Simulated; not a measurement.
Write the native input for the program that does the following.

- Task: band structure
- Functional: r2SCAN
- Potentials or basis: all-electron LAPW, scalar-relativistic
- Cutoff: 185 eV (chosen from the basis error)
- Basis error allowed: 0.002 eV/atom
- k mesh: 8 × 8 × 8
- Occupations: fermi-dirac, width 0.05 eV
- Spin: no spin polarisation

CdPbS2:

```
Pb Cd S
1.0
     2.03929    1.17738    6.62259
    -2.03929    1.17738    6.62259
     0.00000   -2.35477    6.62259
Pb Cd S
1 1 2
Direct
  0.50000 0.50000 0.50000
  0.00000 0.00000 0.00000
  0.25872 0.25872 0.25872
  0.74128 0.74128 0.74128
```

The cell comes from a database or a generator and needn't be the stable form of this composition.

The input as run:

input.yaml

```yaml
crystal:
  lattice:
    - [2.039287189, 1.1773830075, 6.6225889442]
    - [-2.039287189, 1.1773830075, 6.6225889442]
    - [0.0, -2.3547660151, 6.6225889442]
  atoms:
    - { symbol: Pb, position: [0.5, 0.5, 0.5] }
    - { symbol: Cd, position: [0.0, 0.0, 0.0] }
    - { symbol: S, position: [0.258722, 0.258722, 0.258722] }
    - { symbol: S, position: [0.741278, 0.741278, 0.741278] }
kpoints:
  mp_grid: { grid: [8, 8, 8] }
  band_path:
    path:
      - [0.0, 0.0, 0.0]
      - [0.5, 0.0, 0.0]
      - [0.5, 0.1877378375, -0.1877378375]
    npoints: 6
scf:
  occupations: { method: fermi_dirac, width: 0.05 }
hamiltonian:
  xc: r2scan
  pseudopotentials: { kind: all_electron, lapw: { basis_error: 0.002 } }
output:
  forces: true
  stress: true
  eigenvalues: true
```

Potentials or basis: all-electron LAPW, scalar-relativistic.

Launch:

```bash
$ dft run input.yaml --threads 2 --pin off --max-ram 6144MiB --backend cpu --events-out ev --progress --plain --runs-dir out
```

Results of the run:

```json
{
 "Pressure": "-1.5 GPa",
 "Largest force": "0.006 eV/Å",
 "Band gap on the k mesh": "1.27 eV, indirect (least direct gap 1.48 eV)",
 "Band gap along the path": "1.62 eV, indirect (least direct gap 2.44 eV)"
}
```

Caveat: spin-orbit coupling is left out, which as a rule narrows the gap of such compounds by several tenths of an eV.

Wall time 39 s on 2 threads of Arm Neoverse V1, with other jobs on the host, peak memory 0.7 GiB.
